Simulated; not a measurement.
Runs of the program on LiYSe2. It takes space group R-3m (No. 166, trigonal). Conventional cell: a = 4.059 Å, b = 4.059 Å, c = 19.362 Å, α = 90.00°, β = 90.00°, γ = 120.00°. Around Y (site symmetry -3m) lie 6 Se at 2.86 Å. Around Se (site symmetry 3m) lie 3 Li at 2.83 Å and 3 Y at 2.86 Å. Li (site symmetry -3m) is surrounded by 6 Se at 2.83 Å. The cell comes from a database or a generator and needn't be the stable form of this composition.

| share of exact exchange | gap on the mesh (eV) | pressure (GPa) | largest force (eV/Å) |
| --- | --- | --- | --- |
| 0.1 | 1.84 | 0.3 | 0.02 |
| 0.2 | (c) | 0.0 | 0.02 |
| 0.05 | 1.68 | (b) | 0.04 |
| 0.15 | 2.01 | (a) | - |

Alike in all rows: task single point; level HSE06 form with a typed share of exact exchange; potentials or basis built-in PAW; no spin polarisation; cell as given; k mesh 4 × 4 × 4; cutoff (eV) 420; smearing fermi-dirac 0.05 eV; the mesh is coarse, so values aren't converged.

Task: Fill in the values left out.

Result: (a) 0.2; (b) 0.5; (c) 2.18.

Caveats: all runs use coarse meshes; the PAW data sets come from PBE, with cores solved anew for the run's functional, which leaves a small shift of forces and pressure; the thresholds are loose for stress.

A k mesh can miss the band edges, and the runs leave out spin-orbit coupling on Se, Y.

Timing: 4 timed runs behind this (inputs of 4 atoms) took 27 to 28 s of wall time each, on 2 threads of Arm Neoverse V2. Launch command: `dft run input.yaml --threads 2 --pin off --max-ram 5632MiB --backend cpu --events-out ev --progress --plain --runs-dir out`. The hosts were shared, so the times are rough. The program was a development build.
